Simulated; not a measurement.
# An interface of InP on Ge, part 2 of 2

The task, for Ge: strain InP to the base's plane, then build the interface, and read its line-up and energy.

DFT r2SCAN, scalar-relativistic, plane waves, PAW. Earlier steps stand in the parts before.

## Step 6: The interface relaxed

The COD entry's cell or inner coordinates are ideal or old and differ from later refinements, so a difference from it is no clean test against experiment.

File input.yaml:

```yaml
crystal:
  lattice:
    - [4.0128347833, 0.0, 0.0]
    - [-2.0064173916, 3.4752168635, 0.0]
    - [12.0383824551, 6.9503633511, 20.307205107]
  atoms:
    - { symbol: Ge, position: [1.2348471193, 0.6174235596, 0.0246218028] }
    - { symbol: Ge, position: [0.7401704259, 0.870085213, 0.0649580513] }
    - { symbol: Ge, position: [1.2561403458, 0.6280701729, 0.1859667965] }
    - { symbol: Ge, position: [0.7614636524, 0.8807318262, 0.226303045] }
    - { symbol: Ge, position: [1.2774335723, 0.6387167862, 0.3473117903] }
    - { symbol: Ge, position: [0.782756879, 0.8913784395, 0.3876480387] }
    - { symbol: In, position: [1.2904436803, 0.6452218402, 0.5107256547] }
    - { symbol: P, position: [0.769746771, 0.8848733855, 0.5575675076] }
    - { symbol: In, position: [1.2691504538, 0.6345752269, 0.6827139943] }
    - { symbol: P, position: [0.7484535445, 0.8742267722, 0.7295558472] }
    - { symbol: In, position: [1.2478572272, 0.6239286136, 0.8547023339] }
    - { symbol: P, position: [0.7271603179, 0.863580159, 0.9015441868] }
basis:
  ecutwfc: 500
kpoints:
  mp_grid: { grid: [9, 9, 2] }
hamiltonian:
  xc: r2scan
scf:
  occupations: { method: gaussian, width: 0.02 }
output:
  forces: true
  stress: true
  eigenvalues: true
  populations: true
  write_density: true
  write_potential: true
  elf: true
  volumetric_format: npy
relax:
  adjacent_minimum: "off"
  f_tol: 0.02
  max_steps: 70
  cell: { fix: [a, b, gamma], stress_tol: 0.15 }
```

The run is started by

```
$ dft run input.yaml --threads 2 --pin off --max-ram 5120MiB --backend cpu --events-out ev --progress --plain --runs-dir out
```

Standard output:

```text
Warning: 4 symmetry operations that the atoms keep within the bar at which the run's group was sought (crystal.symmetry.tolerance 1.0e-5, or twice it) were not taken beside the 2 unitary ones that the detection took (of a slab, those that keep its plane). If the more symmetric cell is meant, write the vectors of crystal.lattice to more decimals, or, with the positions in fractional coordinates, give it by lengths and angles (which lays the cell in the standard orientation, to which the deck's other Cartesian keys then refer), with the lengths that are meant to be equal typed equal, the angles likewise, and each angle that the symmetry fixes typed at its exact value (of a frozen-density pass: in the run whose state it reads). The detection then takes those 4 too, where the atoms keep them as a group. The lattice (crystal.lattice as typed, or as saved on a frozen-density pass laid at its state's geometry) misses each of them by more than the tolerance, the farthest off changing a squared length by the fraction 1.2e-5. The run does not impose them: its cell is that one, or, where this deck is also told that its lattice was moved onto its group, that cell laid onto the operations that were taken. If the cell is strained on purpose, what lies past the tolerance is rightly left out.
Warning: RAYON_NUM_THREADS=2 ignored (pool sized by the plan → 2); use --threads N
[... 2 set-up lines as earlier in the session ...]
Pseudopotential: Ge, paw, valence charge 14, recommended cutoff 500 eV (meta_gga), Ge.paw
[... 8 set-up lines as earlier in the session ...]
Crystal: 12 atoms, lattice volume = 283.194 Å³
Basis set: ecut = 500 eV, 7245 PW (Γ), exchange–correlation on 120×120×720 points (64 copies of the dense FFT grid, shifted against one another)
Bands: 83, of which v1, the nominal top of the filled ones, is band 69 counted from 1 (68 counted from 0)
[... 1 set-up line as earlier in the session ...]
Space group: Cm (ITA 8), of the structure as read, at distance tolerance 3.3e-5 Å
k-points: 50 of 162 (time reversal used)
Non-local potential: Ge, projectors of the file, l = 0: 2, l = 1: 2, l = 2: 3, l = 3: 1
[... 3 set-up lines as earlier in the session ...]
PAW frozen core: Ge, regenerated for the run's functional (the file was generated under x = pbe(κ = 0.804, μ = 0.2195149727645171), c = pbe(β = 0.06672455060314922))
[... 2 set-up lines as earlier in the session ...]
PAW one-centre angular grid: Ge, 590 points (default); XC on 160 Gauss nodes
[... 5 set-up lines as earlier in the session ...]
SCF iter   1: F=—  HF=-44931.978935 eV  |F-HF|=—  |Δ(HF+E_count)|=         —  Δρ=6.55e-3  dr2=1.72e-1  dr2_τ=5.20e-2  ethr=1.77e-3  ⟨swp⟩=7.7  Hψ=17486  notcnv=0  defer=30
preconditioner: auto → Resta (q_TF=auto, 2.420 Å⁻¹)  ε∞=2.7  [insulator: Δε(μ)=0.508 eV  Ē_g=19.630 eV  σ=0.020 eV  W_gap=1.00  n_scr=80 (ndim 8)  ℏωp=25.9 eV  f_vac=0.040  D(μ)=0.00/eV (n_scr^D=0)  ε∞_Penn≈2.7]
SCF iter   2: F=—  HF=-44932.029055 eV  |F-HF|=—  |Δ(HF+E_count)|=   5.01e-2  Δρ=2.51e-3  dr2=8.08e-2  dr2_τ=4.90e-4  ethr=1.24e-4  ⟨swp⟩=3.2  Hψ=8910  notcnv=0  defer=373
SCF iter   3: F=—  HF=-44932.022395 eV  |F-HF|=—  |Δ(HF+E_count)|=   6.66e-3  Δρ=1.60e-3  dr2=9.30e-3  dr2_τ=1.12e-4  ethr=5.85e-5  ⟨swp⟩=3.7  Hψ=4808  notcnv=0  defer=373
SCF iter   4: F=—  HF=-44932.022281 eV  |F-HF|=—  |Δ(HF+E_count)|=   1.14e-4  Δρ=8.40e-4  dr2=1.31e-3  dr2_τ=2.34e-5  ethr=6.74e-6  ⟨swp⟩=2.3  Hψ=5079  notcnv=0  defer=373
SCF iter   5: F=—  HF=-44932.022449 eV  |F-HF|=—  |Δ(HF+E_count)|=   1.68e-4  Δρ=1.91e-4  dr2=2.13e-4  dr2_τ=2.28e-6  ethr=9.47e-7  ⟨swp⟩=3.0  Hψ=7904  notcnv=0  defer=373
SCF iter   6: F=—  HF=-44932.022471 eV  |F-HF|=—  |Δ(HF+E_count)|=   2.21e-5  Δρ=6.81e-5  dr2=7.97e-5  dr2_τ=4.68e-7  ethr=1.54e-7  ⟨swp⟩=2.1  Hψ=4414  notcnv=0  defer=373
SCF iter   7: F=—  HF=-44932.022576 eV  |F-HF|=—  |Δ(HF+E_count)|=   1.05e-4  Δρ=3.39e-5  dr2=3.50e-6  dr2_τ=1.20e-7  ethr=5.78e-8  ⟨swp⟩=2.2  Hψ=4334  notcnv=0  defer=373
SCF iter   8: F=—  HF=-44932.022579 eV  |F-HF|=—  |Δ(HF+E_count)|=   2.78e-6  Δρ=9.39e-6  dr2=5.24e-7  dr2_τ=5.38e-9  ethr=2.54e-9  ⟨swp⟩=2.3  Hψ=6046  notcnv=0  defer=373
SCF iter   9: F=-44932.022579 eV  HF=-44932.022579 eV  |F-HF|=6.94e-9  |Δ(HF+E_count)|=   1.51e-7  Δρ=2.98e-6  dr2=3.68e-8  dr2_τ=1.26e-9  ethr=7.25e-11  ⟨swp⟩=18.1  Hψ=33649  notcnv=0
SCF 1 converged in 9 iterations: F = -44932.022579 eV  dr2 = 3.68e-8
relax step   1: F+E_penalty+E_count = -44932.02257901 eV  Δ(F+E_penalty+E_count) = +0.000e0 eV  max|allowed force component| = 1.028e0 eV/Å  Δτ_max = 0.0000 Å  P = +2.420 GPa  Ω = 283.194 Å³  fix = [a, b, gamma]  reactions: a +4.255, b +2.838 GPa; gamma -0.818 GPa/rad  (9 SCF iters, dr2 threshold 1.00e-7 eV, accepted)
[... 14 lines left out ...]
relax step   2: F+E_penalty+E_count = -44932.18589425 eV  Δ(F+E_penalty+E_count) = -1.633e-1 eV  max|allowed force component| = 2.573e-1 eV/Å  Δτ_max = 0.1445 Å  P = +2.013 GPa  Ω = 284.151 Å³  energy of the carried Pulay correction = -1.945e-4 eV  fix = [a, b, gamma]  reactions: a +3.776, b +2.519 GPa; gamma -0.726 GPa/rad  (8 SCF iters, dr2 threshold 1.20e-6 eV, accepted)
[... 12 lines left out ...]
relax step   3: F+E_penalty+E_count = -44932.20153271 eV  Δ(F+E_penalty+E_count) = -1.564e-2 eV  max|allowed force component| = 1.007e-1 eV/Å  Δτ_max = 0.0403 Å  P = +2.037 GPa  Ω = 283.942 Å³  energy of the carried Pulay correction = -1.519e-4 eV  fix = [a, b, gamma]  reactions: a +3.790, b +2.528 GPa; gamma -0.729 GPa/rad  (8 SCF iters, dr2 threshold 1.20e-6 eV, accepted)
[... 10 lines left out ...]
relax step   4: F+E_penalty+E_count = -44932.20248131 eV  Δ(F+E_penalty+E_count) = -9.486e-4 eV  max|allowed force component| = 3.838e-2 eV/Å  Δτ_max = 0.0087 Å  P = +2.094 GPa  Ω = 283.682 Å³  energy of the carried Pulay correction = -9.935e-5 eV  fix = [a, b, gamma]  reactions: a +3.756, b +2.505 GPa; gamma -0.722 GPa/rad  (6 SCF iters, dr2 threshold 6.33e-7 eV, accepted)
[... 9 lines left out ...]
relax step   5: F+E_penalty+E_count = -44932.20256569 eV  Δ(F+E_penalty+E_count) = -8.438e-5 eV  max|allowed force component| = 1.170e-3 eV/Å  Δτ_max = 0.0029 Å  P = +2.095 GPa  Ω = 283.690 Å³  energy of the carried Pulay correction = -1.009e-4 eV  fix = [a, b, gamma]  reactions: a +3.769, b +2.514 GPa; gamma -0.725 GPa/rad  (5 SCF iters, dr2 threshold 9.20e-8 eV, accepted)
[... 10 lines left out ...]
relax step   6: F+E_penalty+E_count = -44932.20265982 eV  Δ(F+E_penalty+E_count) = -9.413e-5 eV  max|allowed force component| = 1.221e-3 eV/Å  Δτ_max = 0.0000 Å  P = +2.095 GPa  Ω = 283.690 Å³  fix = [a, b, gamma]  reactions: a +3.769, b +2.514 GPa; gamma -0.725 GPa/rad  stress off target by 2.24e-3 GPa on what of the cell is left free  SCF on the basis re-selected at this cell (its energy is not comparable with the rows above)  (5 SCF iters)
basis re-selected at this cell: Δ(F+E_penalty+E_count) = -9.413e-5 eV, ΔP = +0.000 GPa vs the last step (what re-selecting the basis moved, of the pressure what is left beyond the Pulay correction that the steps carried, after the strain that the cell walked since its last selection, with what the two solves' SCF thresholds leave and, on support functions, any second-order correction that the steps lacked; it is no measure of the basis error at this ecutwfc). This SCF's stress stands 2.24e-3 GPa from its target on what of the cell is left free (relax.cell.stress_tol is 1.50e-1 GPa) and its largest allowed force component is 1.22e-3 eV/Å (relax.f_tol is 2.00e-2 eV/Å): within both
SCF converged after 5 iterations
Free energy (F): -44932.202660 eV
Harris-Foulkes:  -44932.202660 eV  (|F-HF|=1.32e-9)
Internal energy: -44932.202660 eV  (E = F + TS)
E sigma→0 (E₀):  -44932.202660 eV
Fermi energy:    8.136842 eV
--- Per-component energies (eV) ---
  E_band       = -1136.694416
  E_kinetic    = 1609.028504
  E_local      = -25989.364157  (includes V_loc(G=0)·N_el)
  E_nonlocal   = 3724.444853
  E_hartree    = 11654.397018
  E_xc         = -1193.400275
  E_vxc        = -923.689406  (∫ρ·V_xc dr)
  E_paw        = -26488.039502  (= ΣΔE_a)
  E_vpaw       = -2919.597797  (= ΣTr[D̂ρ^β])
  E_aug_tail   = 0.000127  (compensation charges beyond the density's cutoff)
  E_vtau       = 53.688681  (kinetic-family band-sum trace: ∫τ·v_τ [+ j·A + Jᵃ·Aᵃ] dr)
  E_ewald      = -8245.378742
  E_core_change = -3.890483  (= ΣΔE_core)
  E_smearing   = -0.000000  (= −TS)
  E_closure    = 0.000000  (closes the sum)
  Σ components = -44932.202660   (vs F -44932.202660, Δ=0.00e0)
--- Forces (eV/Å), atoms counted from 1 ---
  atom   1  Ge     0.00000382     0.00000221     0.00003140
  atom   2  Ge    -0.00000520    -0.00000300    -0.00081730
  atom   3  Ge     0.00000756     0.00000436     0.00122132
  atom   4  Ge    -0.00000694    -0.00000401     0.00011652
  atom   5  Ge     0.00000294     0.00000170    -0.00035616
  atom   6  Ge     0.00000195     0.00000113     0.00011946
  atom   7  In    -0.00001114    -0.00000643    -0.00084557
  atom   8  P      0.00001179     0.00000680     0.00016887
  atom   9  In     0.00000683     0.00000394    -0.00078115
  atom  10  P     -0.00000271    -0.00000157     0.00041605
  atom  11  In     0.00000217     0.00000125     0.00109375
  atom  12  P     -0.00001122    -0.00000648    -0.00036760
  max |Σ_I F_I| component: 4.13e-7 eV/Å
--- Stress (GPa, compression-positive) ---
        3.141117      -0.000917       0.000123
       -0.000917       3.142177       0.000071
        0.000123       0.000071       0.002239
  P = ⅓ Tr σ = 2.0952 GPa (20.952 kbar)
--- Band table (eV; the first three rows and the last of 50) ---
  k-point 0: bands = ["-17.7893", "-17.7893", "-17.7617", "-17.7296", "-17.7296", "-17.5396", "-17.4475", "-17.4474", "-17.4320", "-17.4319", "-17.3621", "-17.3621", "-17.2934", "-17.2934", "-17.2373", "-17.2212", "-17.1064", "-17.1063", "-17.0823", "-17.0823", "-17.0319", "-17.0319", "-16.9698", "-16.9698", "-16.9253", "-16.7813", "-16.7376", "-16.7376", "-16.7103", "-16.7103", "-7.7585", "-7.6876", "-7.6876", "-7.5186", "-7.5186", "-7.3667", "-7.2987", "-7.2986", "-7.1328", "-7.1328", "-6.9195", "-6.9061", "-6.9061", "-6.7427", "-6.7427", "-5.5279", "-4.7461", "-4.4510", "-3.7894", "-3.6379", "-3.0366", "0.5184", "1.9529", "2.1458", "4.7108", "4.8162", "6.0750", "6.0750", "6.8122", "6.8123", "6.9745", "6.9746", "7.4480", "7.4481", "7.5179", "7.5180", "7.5879", "7.9527", "7.9528", "8.3202", "8.5438", "8.9659", "9.5986", "9.9915", "10.4038", "10.9422", "11.0304", "11.0305", "11.6574", "11.6576", "12.0740", "12.0740", "12.1283"]
[... 3 lines left out ...]
--- Relaxed structure (5 steps of the walk, 5 accepted, 1 SCFs on fresh bases) ---
  F+E_penalty+E_count = -44932.20265982 eV   max|allowed force component| = 1.221e-3 eV/Å   (the final SCF, on the basis selected at the relaxed cell)
  cell:  # Å, volume = 283.6899 Å³
    - [4.01283478311846, -1.0543461145207153e-10, 3.822700728295132e-5]
    - [-2.006417391600539, 3.4752168634996887, -1.3119388243914296e-11]
    - [12.038575904569257, 6.950475039124129, 20.342954117306164]
  atoms:
    - { symbol: Ge, position: [1.2489781221505207, 0.6244890610752604, 0.02108655160532888] }
    - { symbol: Ge, position: [0.7561127329591504, 0.8780563664795751, 0.06096985148482496] }
    - { symbol: Ge, position: [1.272418863504715, 0.636209431752357, 0.18189061231617326] }
    - { symbol: Ge, position: [0.7780557251561752, 0.8890278625780874, 0.22214833527985942] }
    - { symbol: Ge, position: [1.2943687532015413, 0.6471843766007708, 0.3430733633241609] }
    - { symbol: Ge, position: [0.7984233400994396, 0.8992116700497194, 0.38372685160002057] }
    - { symbol: In, position: [1.27857326700848, 0.6392866335042398, 0.5136950660002708] }
    - { symbol: P, position: [0.7497872746960641, 0.8748936373480318, 0.5625589316536083] }
    - { symbol: In, position: [1.2557434508449297, 0.6278717254224648, 0.6860742805671901] }
    - { symbol: P, position: [0.7287696097426717, 0.864384804871335, 0.734485143810082] }
    - { symbol: In, position: [1.2348989783344546, 0.6174494891672277, 0.8579459939031688] }
    - { symbol: P, position: [0.7094938717018544, 0.8547469358509263, 0.9059640675553117] }
--- Löwdin populations: 12 sites ---
  site symbol       q [e]
     0     Ge     13.9006
     1     Ge     13.9935
     2     Ge     13.9816
     3     Ge     13.9782
     4     Ge     13.9519
     5     Ge     14.0797
     6     In     12.7165
     7      P      5.2845
     8     In     12.6582
     9      P      5.2956
    10     In     12.6765
    11      P      5.2036
  spilling = 0.002027 (of n_electrons = 138.000000)
```

It took 24 min on 2 threads of Intel Xeon at 2.50GHz (Skylake/Cascade Lake), shared host; peak memory 1.8 GiB.

Step by step:

```csv
step,energy from step 1 (eV/cell),largest force component (eV/Å),pressure (GPa),volume (Å³)
1,0.0000,1.0277,2.42,283.19
2,-0.1633,0.2573,2.01,284.15
3,-0.1790,0.1007,2.04,283.94
4,-0.1799,0.0384,2.09,283.68
5,-0.1800,0.0012,2.09,283.69
6,-0.1801,0.0012,2.10,283.69
```

Step 1 is the start. Step 6 repeats the geometry before it on a plane-wave basis chosen anew for that cell, so its energy need not be comparable with the rows above.

|  | before | after | change |
| --- | --- | --- | --- |
| a (Å) | 4.013 | 4.013 | 0.0 % |
| b (Å) | 4.013 | 4.013 | 0.0 % |
| c (Å) | 24.609 | 24.639 | +0.1 % |
| β (°) | 60.71 | 60.75 | +0.1 % |
| volume (Å³/atom) | 23.60 | 23.64 | +0.2 % |
| shortest distance (Å) | 2.457 | 2.342 | -4.7 % |
| space group (0.01 Å) | P3m1 | P3m1 | same |

Plane-averaged electrostatic potential energy of an electron across the stack, counted from the valence-band top:

z (Å), V (eV) and a bar:
```
     0.00      -4.20 ##############
     0.45      -8.20 #####
     0.90      -9.76 ##
     1.13      -8.85 ####
     1.58      -4.96 #############
     2.03      -0.16 ########################
     2.49       1.95 ############################
     2.94      -0.31 #######################
     3.39      -4.91 #############
     3.62      -6.88 ########
     4.07      -9.39 ###
     4.52      -7.58 #######
     4.97      -3.44 ################
     5.42       1.21 ###########################
     5.65       2.22 #############################
     6.10       1.10 ###########################
     6.55      -3.44 ################
     7.01      -7.40 #######
     7.46      -8.98 ###
     7.91      -6.30 ##########
     8.14      -4.29 ##############
     8.59       0.44 #########################
     9.04       2.62 ##############################
     9.49       1.01 ##########################
     9.95      -4.13 ###############
    10.17      -6.19 ##########
    10.62      -8.16 #####
    11.08      -9.55 ##
    11.53      -7.40 #######
    11.98      -1.85 ####################
    12.21       0.97 ##########################
    12.66       2.39 #############################
    13.11      -0.36 #######################
    13.56      -5.64 ###########
    14.01      -8.22 #####
    14.47      -9.89 #
    14.69      -9.82 ##
    15.14      -6.74 #########
    15.60      -0.61 #######################
    16.05       2.05 #############################
    16.50       0.30 #########################
    16.73      -2.23 ###################
    17.18      -7.06 ########
    17.63      -9.09 ###
    18.08     -10.50 
    18.53      -8.13 #####
    18.99      -2.40 ###################
    19.21       0.35 #########################
    19.66       1.56 ############################
    20.12      -1.83 ####################
```

Site by site:

```csv
atom,Löwdin electrons
Ge1,13.90
Ge2,13.99
Ge3,13.98
Ge4,13.98
Ge5,13.95
Ge6,14.08
In7,12.72
P8,5.28
In9,12.66
P10,5.30
In11,12.68
P12,5.20
```

The Löwdin counts miss 0.28 of the 138 electrons, which the atomic orbitals do not span, so they are no charges.

Density in a lattice plane of the grid's cell (edges 4.01 and 24.64 Å, at 0.617 of the third edge), which holds Ge and In.

Ten even steps from '0' (0.03 e/Å³) to '9' (16.84 e/Å³):
```
000000
000000
034000
000000
000000
042000
000000
000000
000000
014000
000000
000000
069000
000000
000000
051000
000000
000000
010000
003000
```
Columns run along the first of these edges and rows up along the second, over one cell in 6 and 20 even steps from the bottom left corner. Atoms in the plane (fractional): Ge at (0.25, 0.02), Ge at (0.27, 0.18), Ge at (0.29, 0.34), In at (0.28, 0.51), In at (0.26, 0.69), In at (0.23, 0.86).

ELF in the same plane.

Values, 12 rows by 6 columns:
```
0.20 0.26 0.77 0.75 0.80 0.64
0.19 0.23 0.09 0.26 0.17 0.10
0.20 0.27 0.75 0.75 0.79 0.63
0.19 0.20 0.04 0.27 0.19 0.14
0.18 0.26 0.72 0.76 0.77 0.61
0.21 0.18 0.01 0.26 0.21 0.18
0.22 0.26 0.50 0.46 0.48 0.42
0.48 0.23 0.02 0.35 0.43 0.24
0.29 0.33 0.48 0.39 0.41 0.45
0.45 0.25 0.04 0.35 0.39 0.19
0.35 0.40 0.53 0.38 0.39 0.51
0.40 0.29 0.08 0.34 0.32 0.14
```
Columns run along the first of these edges and rows up along the second, over one cell in 6 and 12 even steps from the bottom left corner. Atoms in the plane (fractional): Ge at (0.25, 0.02), Ge at (0.27, 0.18), Ge at (0.29, 0.34), In at (0.28, 0.51), In at (0.26, 0.69), In at (0.23, 0.86).

Both are smooth fields of the valence electrons: close to the nuclei they are not physical.

Outside the cores ELF peaks at 0.91 on the P–In line, 0.8 Å from P; 0.90 in the shell around P, 0.8 Å from P; 0.89 on the P–Ge line, 0.9 Å from P.

## Step 7: Changing settings: xc_grid 3, xc revpbe, ecutwfc left out

File input.yaml:

```yaml
crystal:
  lattice:
    - [4.0128347831, -1.0e-10, 3.8227e-05]
    - [-2.0064173916, 3.4752168635, 0.0]
    - [12.0385759046, 6.9504750391, 20.3429541173]
  atoms:
    - { symbol: Ge, position: [1.2489781222, 0.6244890611, 0.0210865516] }
    - { symbol: Ge, position: [0.756112733, 0.8780563665, 0.0609698515] }
    - { symbol: Ge, position: [1.2724188635, 0.6362094318, 0.1818906123] }
    - { symbol: Ge, position: [0.7780557252, 0.8890278626, 0.2221483353] }
    - { symbol: Ge, position: [1.2943687532, 0.6471843766, 0.3430733633] }
    - { symbol: Ge, position: [0.7984233401, 0.89921167, 0.3837268516] }
    - { symbol: In, position: [1.278573267, 0.6392866335, 0.513695066] }
    - { symbol: P, position: [0.7497872747, 0.8748936373, 0.5625589317] }
    - { symbol: In, position: [1.2557434508, 0.6278717254, 0.6860742806] }
    - { symbol: P, position: [0.7287696097, 0.8643848049, 0.7344851438] }
    - { symbol: In, position: [1.2348989783, 0.6174494892, 0.8579459939] }
    - { symbol: P, position: [0.7094938717, 0.8547469359, 0.9059640676] }
basis:
  xc_grid: 3
kpoints:
  mp_grid: { grid: [9, 9, 2] }
hamiltonian:
  xc: revpbe
scf:
  occupations: { method: gaussian, width: 0.02 }
output:
  forces: true
  eigenvalues: true
  stress: true
```

The run is started by

```
$ dft run input.yaml --threads 2 --pin off --max-ram 5120MiB --backend cpu --events-out ev --progress --plain --runs-dir out
```

Standard output, cut to the lines that bear on the results:

```text
Warning: RAYON_NUM_THREADS=2 ignored (pool sized by the plan → 2); use --threads N
[...]
[... 1 set-up line as earlier in the session ...]
Pseudopotential: Ge, paw, valence charge 14, recommended cutoff 420 eV (normal), Ge.paw
Pseudopotential: In, paw, valence charge 13, recommended cutoff 420 eV (normal), In.paw
Pseudopotential: P, paw, valence charge 5, recommended cutoff 420 eV (normal), P.paw
Functional definition: revPBE
[...]
Crystal: 12 atoms, lattice volume = 283.690 Å³
[...]
  atom   5  Ge     0.00000921     0.00000532     0.01011288
  atom   6  Ge     0.00000518     0.00000299     0.05690801
  atom   7  In    -0.00003364    -0.00001942    -0.00168560
  atom   8  P      0.00005323     0.00003073     0.00301579
[...]
--- Stress (GPa, compression-positive) ---
        6.650898      -0.001143       0.000593
       -0.001143       6.652218       0.000342
        0.000593       0.000342       3.763730
  P = ⅓ Tr σ = 5.6889 GPa (56.889 kbar)
--- Band table (eV; the first three rows and the last of 50) ---
[...]
```

Wall time 1.9 min (2 threads of Intel Xeon at 2.50GHz (Skylake/Cascade Lake), shared host); peak memory 1.2 GiB.

```csv
run,ending,energy change,pressure (GPa),gap (eV),force (eV/Å),cycles,time
step 6,converged,-,2.1,0.37,0.00,-,24 min
variant,converged,not comparable,5.7,0.15,0.06,10,1.9 min
```

After a change of functional the difference of the totals has no physical meaning; the pressure goes from 2.1 to 5.7 GPa, the gap on the mesh goes from 0.37 to 0.15 eV and the largest force goes from 0.00 to 0.06 eV/Å. The numerical grids and cutoff changed too.


## Step 8: Line-up and energies

```csv
quantity,value
distance across the interface (one of the two),2.64 Å
slope of the mean potential in base and film,"+0.120, -0.125 eV/Å"
"excess energy, both interfaces",0.26 J/m²
gap of the stack on the mesh,0.37 eV
```

## Step 9: Outcome

This closing draws on all 2 parts.

```
                                quantity           value
strain of the film in the plane (xx, yy)  -3.9 %, -3.9 %
               strain energy of the film     38 meV/atom
          excess energy, both interfaces       0.26 J/m²
            gap of the stack on the mesh         0.37 eV
```

**Reading.** The mean potential slopes too steeply across these thin layers for an offset or barrier to be read. Against the base's bulk and the strained film's bulk the cell costs 0.26 J/m² for its two interfaces. A small gap on a finite set of k points may hide a crossing between them.

Spin-orbit coupling is left out, though the cell holds In; it can move the gap.
